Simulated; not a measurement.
# C2H7BN radical: one molecule under many settings

How do the results and run time of C2H7BN radical respond when the settings are drawn wide?

The runs use an electronic-structure code, Gaussian basis; the settings change from run to run.

## Step 1: The geometry

The geometry comes from an earlier relaxation with PBE0-D4 in a triple-zeta def2 set; it is a stationary point, not always the lowest conformer.

SMILES `B[N]CC`, 11 atoms, charge 0, spin multiplicity 2.

Atoms are counted from 1 here; the program's logs count them from 0.

Bond lengths: B1–N2 1.333 Å, B1–H5 1.204 Å, B1–H6 1.210 Å, N2–C3 1.393 Å, C3–C4 1.521 Å, C3–H7 1.099 Å, C3–H8 1.104 Å, C4–H9 1.092 Å, C4–H10 1.091 Å, C4–H11 1.091 Å. Angles: N2–B1–H5 121.1°, N2–B1–H6 118.7°, H5–B1–H6 120.2°, B1–N2–C3 164.9°, N2–C3–C4 114.2°, N2–C3–H7 109.7°, N2–C3–H8 107.3°, C4–C3–H7 110.5°, C4–C3–H8 109.9°, H7–C3–H8 104.9°, C3–C4–H9 110.3°, C3–C4–H10 110.6°, C3–C4–H11 110.6°, H9–C4–H10 108.4°, H9–C4–H11 108.7°, H10–C4–H11 108.2°.

## Step 2: PBE0/6-31G

Set apart from the defaults: restricted open-shell orbitals, the search for lower states set to off.

Contents of in.yaml:

```yaml
crystal:
  periodic: [false, false, false]
  atoms:
    - {symbol: B, position_ang: [-0.550993, 2.050387, 0.161563]}
    - {symbol: N, position_ang: [-0.413007, 0.768958, -0.178647]}
    - {symbol: C, position_ang: [0.060664, -0.456150, -0.642991]}
    - {symbol: C, position_ang: [0.405703, -1.447682, 0.457286]}
    - {symbol: H, position_ang: [-1.575550, 2.458340, 0.643793]}
    - {symbol: H, position_ang: [0.377103, 2.804627, -0.022818]}
    - {symbol: H, position_ang: [-0.667098, -0.893215, -1.341365]}
    - {symbol: H, position_ang: [0.954282, -0.250203, -1.257493]}
    - {symbol: H, position_ang: [0.781058, -2.378254, 0.025948]}
    - {symbol: H, position_ang: [-0.476783, -1.677855, 1.056675]}
    - {symbol: H, position_ang: [1.169921, -1.035950, 1.118550]}
basis:
  gaussian: {orbitals: 6-31G}
magnetization: {spin_polarized: false, initial_magnetization: 1}
hamiltonian: {xc: {name: PBE0}}
scf: {lower_state_search: off}
output: {forces: true}
```

Command:

```sh
$ dft run in.yaml --threads 4 --pin off --events-out ev --progress --plain --max-ram 10444MiB
```

The log of the run, shortened:

```text
Functional definition: PBE0
  name "PBE0"
  cite "Adamo & Barone, J. Chem. Phys. 110, 6158 (1999) doi:10.1063/1.478522"
  cite "Perdew, Burke & Ernzerhof, Phys. Rev. Lett. 77, 3865 (1996) doi:10.1103/PhysRevLett.77.3865"
  parent pbe
[...]
736 factors; integrals over basis functions are off by at most 2.5e-4 eV
[...]
mean field -4346.68443524 eV, -159.7377067064 hartree, gradient 1.1e-6 eV, S^2 0.750000; 0 other end points of the search recorded, 0 dependent functions left out
[...]
reference -4346.68445380 eV, -159.7377073887 hartree; 16, 15 occupied and 34, 35 virtual orbitals, 736 factors
Total energy: -4346.68445380 eV, -159.7377073887 hartree
Atom 0 at    -0.550993     2.050387     0.161563 Å, force    -0.026544     0.403487     0.109308 eV/Å
Atom 1 at    -0.413007     0.768958    -0.178647 Å, force    -0.193669     0.114470     0.116782 eV/Å
Atom 2 at     0.060664    -0.456150    -0.642991 Å, force     0.134480    -0.272728    -0.321532 eV/Å
Atom 3 at     0.405703    -1.447682     0.457286 Å, force     0.031285    -0.107609     0.063914 eV/Å
Atom 4 at    -1.575550     2.458340     0.643793 Å, force     0.034840     0.027579    -0.008869 eV/Å
Atom 5 at     0.377103     2.804627    -0.022818 Å, force    -0.051325     0.031018     0.026847 eV/Å
Atom 6 at    -0.667098    -0.893215    -1.341365 Å, force    -0.037313    -0.066997    -0.038778 eV/Å
Atom 7 at     0.954282    -0.250203    -1.257493 Å, force     0.079077    -0.052943    -0.047874 eV/Å
Atom 8 at     0.781058    -2.378254     0.025948 Å, force     0.035960    -0.084785    -0.019757 eV/Å
Atom 9 at    -0.476783    -1.677855     1.056675 Å, force    -0.072326    -0.022379     0.058896 eV/Å
Atom 10 at     1.169921    -1.035950     1.118550 Å, force     0.065536     0.030886     0.061062 eV/Å
Dipole moment:     0.152259    -0.427765    -0.140580 e Å
Checks for a lower state left out: stability, starts, cluster_reference, orbital_swaps, neighbouring_geometries, increment
```

Run time: 0.65 s. Hardware: 4 threads of Intel Xeon Platinum 8488C, shared host.

Largest force 0.443 eV/Å, dipole 2.28 D.

## Step 3: HF/pcseg-2

Set apart from the defaults: finite nuclei, a point charge of 0.50 e beside it.

Changes to in.yaml since step 2:

```diff
@@ -15,6 +15,5 @@
 basis:
-  gaussian: {orbitals: 6-31G}
-magnetization: {spin_polarized: false, initial_magnetization: 1}
-hamiltonian: {xc: {name: PBE0}}
-scf: {lower_state_search: off}
+  gaussian: {orbitals: pcseg-2, nuclear_model: gaussian, point_charges: [{charge: 0.50, position_ang: [5.538, -0.485, -0.534]}]}
+magnetization: {spin_polarized: true, initial_magnetization: 1}
+hamiltonian: {xc: {name: HF}}
 output: {forces: true}
```

Launched as before.

The log of the run, shortened:

```text
Functional definition: HF
  name "HF"
  cite "Fock, Z. Phys. 61, 126 (1930) doi:10.1007/BF01340294"
  parent pbe
[...]
1276 factors; their error is unknown
[...]
mean field -4325.69777129 eV, -158.9664610317 hartree, gradient 2.2e-5 eV, S^2 0.777692; 0 other end points of the search recorded, 0 dependent functions left out
[...]
reference -4325.69777129 eV, -158.9664610317 hartree; 16, 15 occupied and 202, 203 virtual orbitals, 1276 factors
Total energy: -4325.69777129 eV, -158.9664610317 hartree
Atom 0 at    -0.550993     2.050387     0.161563 Å, force    -0.116387     1.249802     0.293519 eV/Å
Atom 1 at    -0.413007     0.768958    -0.178647 Å, force    -0.143757    -0.393115     0.027215 eV/Å
Atom 2 at     0.060664    -0.456150    -0.642991 Å, force     0.277970    -0.588787    -0.931167 eV/Å
Atom 3 at     0.405703    -1.447682     0.457286 Å, force     0.037278    -0.245695     0.268009 eV/Å
Atom 4 at    -1.575550     2.458340     0.643793 Å, force     0.228306    -0.154997    -0.118862 eV/Å
Atom 5 at     0.377103     2.804627    -0.022818 Å, force    -0.163476    -0.187963     0.026334 eV/Å
Atom 6 at    -0.667098    -0.893215    -1.341365 Å, force     0.282424     0.169314     0.351163 eV/Å
Atom 7 at     0.954282    -0.250203    -1.257493 Å, force    -0.357150    -0.041567     0.268636 eV/Å
Atom 8 at     0.781058    -2.378254     0.025948 Å, force    -0.129333     0.246826     0.121444 eV/Å
Atom 9 at    -0.476783    -1.677855     1.056675 Å, force     0.300816     0.052401    -0.163230 eV/Å
Atom 10 at     1.169921    -1.035950     1.118550 Å, force    -0.225786    -0.115307    -0.147501 eV/Å
Dipole moment:     0.037983    -0.389400    -0.113046 e Å
```

Run time: 2.3 s. Hardware: 4 threads of Intel Xeon Platinum 8488C, shared host; peak memory 0.53 GiB.

Largest force 1.289 eV/Å, dipole 1.96 D, ⟨S²⟩ 0.778.

## Step 4: CCSD/cc-pVDZ

Set apart from the defaults: charge -1, multiplicity 1, finite nuclei, the search for lower states set to off.

Changes to in.yaml since step 3:

```diff
@@ -15,5 +15,6 @@
 basis:
-  gaussian: {orbitals: pcseg-2, nuclear_model: gaussian, point_charges: [{charge: 0.50, position_ang: [5.538, -0.485, -0.534]}]}
-magnetization: {spin_polarized: true, initial_magnetization: 1}
+  gaussian: {orbitals: cc-pVDZ, nuclear_model: gaussian}
+total_charge: -1
 hamiltonian: {xc: {name: HF}}
-output: {forces: true}
+correlation: {method: ccsd}
+scf: {lower_state_search: off}
```

Launched as before.

The log of the run, shortened:

```text
Functional definition: HF
  name "HF"
  cite "Fock, Z. Phys. 61, 126 (1930) doi:10.1007/BF01340294"
  parent pbe
[...]
830 factors; integrals over basis functions are off by at most 9.3e-4 eV
[...]
mean field -4323.78451497 eV, -158.8961501586 hartree, gradient 2.0e-6 eV, S^2 0.000000; 0 other end points of the search recorded, 0 dependent functions left out
4 core orbitals not correlated: weight in the atoms' cores, before any rotation towards them, 1.000 or more for the frozen orbitals, at most 0.000 for the correlated occupied ones
reference -4323.78451497 eV, -158.8961501586 hartree; 12, 12 occupied and 75, 75 virtual orbitals, 830 factors
second order -15.37097868 eV of doubles, -0.00000000 eV of singles
cycle   1  -16.08145777 eV  change   -7.1e-1 eV  update   9.7e-2
[...]
cycle  12  -16.64559672 eV  change   -1.1e-5 eV  update   8.9e-6
Total energy: -4340.43011169 eV, -159.5078645552 hartree
Checks for a lower state left out: stability, starts, cluster_reference, orbital_swaps, neighbouring_geometries, increment
```

Run time: 1.4 s. Hardware: 4 threads of Intel Xeon Platinum 8488C, shared host; peak memory 0.35 GiB.

T1 0.012.

## Step 5: CAM-B3LYP/def2-SVP

Options: multiplicity 4, the search for lower states set to full.

Changes to in.yaml since step 4:

```diff
@@ -15,6 +15,6 @@
 basis:
-  gaussian: {orbitals: cc-pVDZ, nuclear_model: gaussian}
-total_charge: -1
-hamiltonian: {xc: {name: HF}}
-correlation: {method: ccsd}
-scf: {lower_state_search: off}
+  gaussian: {orbitals: def2-SVP}
+magnetization: {spin_polarized: true, initial_magnetization: 3}
+hamiltonian: {xc: {name: CAM-B3LYP}}
+scf: {lower_state_search: full}
+output: {forces: true}
```

Same command.

The log of the run, shortened:

```text
Functional definition: CAM-B3LYP
  name "CAM-B3LYP"
  cite "Yanai, Tew & Handy, Chem. Phys. Lett. 393, 51 (2004) doi:10.1016/j.cplett.2004.06.011"
  cite "Iikura, Tsuneda, Yanai & Hirao, J. Chem. Phys. 115, 3540 (2001) doi:10.1063/1.1383587"
  cite "Becke, Phys. Rev. A 38, 3098 (1988) doi:10.1103/PhysRevA.38.3098"
  cite "Lee, Yang & Parr, Phys. Rev. B 37, 785 (1988) doi:10.1103/PhysRevB.37.785"
  cite "Vosko, Wilk & Nusair, Can. J. Phys. 58, 1200 (1980) doi:10.1139/p80-159"
[...]
  # Exact exchange under (alpha + beta erf(omega r))/r, Becke's under what is left of 1/r.
[...]
940 factors; integrals over basis functions are off by at most 1.3e-3 eV
276 factors; integrals over basis functions are off by at most 1.8e-5 eV
[...]
mean field -4342.07932144 eV, -159.5684718958 hartree, gradient 5.4e-5 eV, S^2 3.761454; 4 other end points of the search recorded, 0 dependent functions left out
[...]
Atom 1 at    -0.413007     0.768958    -0.178647 Å, force     1.023402    -8.250152    -2.124111 eV/Å
Atom 2 at     0.060664    -0.456150    -0.642991 Å, force     0.125072     1.062331    -0.178820 eV/Å
Atom 3 at     0.405703    -1.447682     0.457286 Å, force    -0.088805    -0.069951     0.343177 eV/Å
Atom 4 at    -1.575550     2.458340     0.643793 Å, force    -0.170516     0.165228     0.091147 eV/Å
Atom 5 at     0.377103     2.804627    -0.022818 Å, force     0.170747     0.203344    -0.008682 eV/Å
Atom 6 at    -0.667098    -0.893215    -1.341365 Å, force    -0.450785    -0.169098    -0.118280 eV/Å
Atom 7 at     0.954282    -0.250203    -1.257493 Å, force     0.207911     0.008759    -0.056556 eV/Å
Atom 8 at     0.781058    -2.378254     0.025948 Å, force     0.074912    -0.140240    -0.181119 eV/Å
Atom 9 at    -0.476783    -1.677855     1.056675 Å, force    -0.202727    -0.074426     0.154200 eV/Å
Atom 10 at     1.169921    -1.035950     1.118550 Å, force     0.188611     0.076199     0.150719 eV/Å
Dipole moment:     0.259638    -1.043527    -0.243373 e Å
```

Run time: 4.1 s. Hardware: 4 threads of Intel Xeon Platinum 8488C, shared host; peak memory 0.28 GiB.

Largest force 8.580 eV/Å, dipole 5.30 D, ⟨S²⟩ 3.761.

## Step 6: wB97X-V/aug-pcseg-2

This run has a grid of angular degree 23, finite nuclei.

Changes to in.yaml since step 5:

```diff
@@ -15,6 +15,5 @@
 basis:
-  gaussian: {orbitals: def2-SVP}
-magnetization: {spin_polarized: true, initial_magnetization: 3}
-hamiltonian: {xc: {name: CAM-B3LYP}}
-scf: {lower_state_search: full}
+  gaussian: {orbitals: aug-pcseg-2, final_grid: {core_spheres: 8, valence_spheres: 7, degree: 23}, nuclear_model: gaussian}
+magnetization: {spin_polarized: true, initial_magnetization: 1}
+hamiltonian: {xc: {name: wB97X-V}}
 output: {forces: true}
```

Launched as before.

The log of the run, shortened:

```text
Functional definition: wB97X-V
  name "wB97X-V"
  cite "Mardirossian & Head-Gordon, Phys. Chem. Chem. Phys. 16, 9904 (2014) doi:10.1039/C3CP54374A"
  cite "Becke, J. Chem. Phys. 107, 8554 (1997) doi:10.1063/1.475007"
  cite "Vydrov & Van Voorhis, J. Chem. Phys. 133, 244103 (2010) doi:10.1063/1.3521275"
[...]
      + integral(e_c_pw_opposite_spin*poly(b97_u_opposite, cos0, cos1)) + vv10(b, c)
1217 factors; their error is unknown
639 factors; integrals over basis functions are off by at most 2.9e-5 eV
[...]
mean field -4353.56177046 eV, -159.9904441144 hartree, gradient 8.4e-5 eV, S^2 0.757752; 0 other end points of the search recorded, 0 dependent functions left out
[...]
reference -4353.56176787 eV, -159.9904440191 hartree; 16, 15 occupied and 329, 330 virtual orbitals, 1217 factors
Total energy: -4353.56176787 eV, -159.9904440191 hartree
[...]
Atom 1 at    -0.413007     0.768958    -0.178647 Å, force    -0.093036     0.096851     0.070256 eV/Å
Atom 2 at     0.060664    -0.456150    -0.642991 Å, force     0.096313    -0.304061    -0.323049 eV/Å
Atom 3 at     0.405703    -1.447682     0.457286 Å, force     0.039124    -0.109306     0.129233 eV/Å
Atom 4 at    -1.575550     2.458340     0.643793 Å, force     0.008745    -0.024905    -0.011019 eV/Å
Atom 5 at     0.377103     2.804627    -0.022818 Å, force    -0.013450    -0.035595    -0.002069 eV/Å
Atom 6 at    -0.667098    -0.893215    -1.341365 Å, force     0.010562     0.015856     0.015976 eV/Å
Atom 7 at     0.954282    -0.250203    -1.257493 Å, force    -0.019224     0.017544     0.017719 eV/Å
Atom 8 at     0.781058    -2.378254     0.025948 Å, force     0.005244    -0.010175    -0.001739 eV/Å
Atom 9 at    -0.476783    -1.677855     1.056675 Å, force    -0.012194    -0.000976     0.006491 eV/Å
Atom 10 at     1.169921    -1.035950     1.118550 Å, force     0.009389     0.008443     0.007622 eV/Å
Dipole moment:     0.136217    -0.400386    -0.129005 e Å
```

It took 16 s on 4 threads of Intel Xeon Platinum 8488C, shared host; peak memory 2 GiB.

Largest force 0.454 eV/Å, dipole 2.12 D, ⟨S²⟩ 0.758.

(Continued in part 2 of 2.)
